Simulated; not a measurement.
# The first electron to leave Hg

Hg stands in [Hg]. From which sub-shell is an electron easiest to take? Each removal is a run of its own. The parent's configuration is the lowest that an earlier search found at this level.

Method: scalar-relativistic Kohn-Sham, BLYP, spin-polarised, spherical densities, finite nucleus; open shells are filled with parallel spins first. Code: a radial shooting solver on a logarithmic mesh, Libxc functionals.

2 further runs of the same task are left out: 2 set aside as unsound or not needed.

### Step 1. The atom as given

| Property | Result |
| --- | --- |
| element | mercury (Z = 80) |
| charge | 0 |
| electrons | 80 |
| configuration | [Hg] |
| nuclear rms radius | 5.4648 fm |

Outer shells as boxes (Hund's rule):

Hg
```
[Xe] core
4f [↑↓][↑↓][↑↓][↑↓][↑↓][↑↓][↑↓]
5d [↑↓][↑↓][↑↓][↑↓][↑↓]
6s [↑↓]
```

### Step 2. The parent, Hg

The run's settings:

```text
Z 80
configuration [Hg]
relativity scalar-relativistic
functional b88,lyp
spin polarised
nucleus finite rms 5.4648 fm
c 137.035999084
```

### Step 3. Remove 6s: [Xe] 4f14 5d10 6s1

Settings, as their differences from step 2:

```diff
@@ -1,3 +1,3 @@
 Z 80
-configuration [Hg]
+configuration [Xe] 4f14 5d10 6s1
 relativity scalar-relativistic
```

### Step 4. Remove 5d: [Xe] 4f14 5d9 6s2

The run's settings:

```text
Z 80
configuration [Xe] 4f14 5d9 6s2
relativity scalar-relativistic
functional b88,lyp
spin polarised
nucleus finite rms 5.4648 fm
c 137.035999084
```

### Step 5. Remove 5p: [Kr] 4d10 4f14 5s2 5p5 5d10 6s2

The run's settings:

```text
Z 80
configuration [Kr] 4d10 4f14 5s2 5p5 5d10 6s2
relativity scalar-relativistic
functional b88,lyp
spin polarised
nucleus finite rms 5.4648 fm
c 137.035999084
```

### Step 6. Remove 4f: [Xe] 4f13 5d10 6s2

The run's settings:

```text
Z 80
configuration [Xe] 4f13 5d10 6s2
relativity scalar-relativistic
functional b88,lyp
spin polarised
nucleus finite rms 5.4648 fm
c 137.035999084
```

### Step 7. Ion rearranged (move 6s to 6p after a removal): [Xe] 4f14 5d10 6p1

The run's settings:

```text
Z 80
configuration [Xe] 4f14 5d10 6p1
relativity scalar-relativistic
functional b88,lyp
spin polarised
nucleus finite rms 5.4648 fm
c 137.035999084
```

**Question.** What will these runs give? Wanted: for each run, case; final configuration; Δ-SCF; −ε of the level emptied.

**Answer**, as computed:

| case | final configuration | Δ-SCF (eV) | −ε of the level emptied (eV) |
| --- | --- | --- | --- |
| remove 6s | [Xe] 4f14 5d10 6s1 | 10.526 | 6.784 |
| remove 5d | [Xe] 4f14 5d9 6s2 | 15.192 | 9.709 |
| ion rearranged (move 6s to 6p after a removal) | [Xe] 4f14 5d10 6p1 | 17.918 | - |
| remove 5p | [Kr] 4d10 4f14 5s2 5p5 5d10 6s2 | 72.898 | 66.391 |
| remove 4f | [Xe] 4f13 5d10 6s2 | 107.75 | 95.753 |

Removal from 6s costs least (10.526 eV), ahead of 5d (15.192 eV). 6s is also the highest occupied level of the parent. NIST lists 10.438 eV (measured), between the same two configurations. 

**Sources of the measured values.**

NIST reports: ionisation energy of Hg 10.4375 eV.

Run times: 6 timed runs behind this took 0.24 to 3.7 s of wall time each (median 0.24 s), on one thread (processor not recorded).
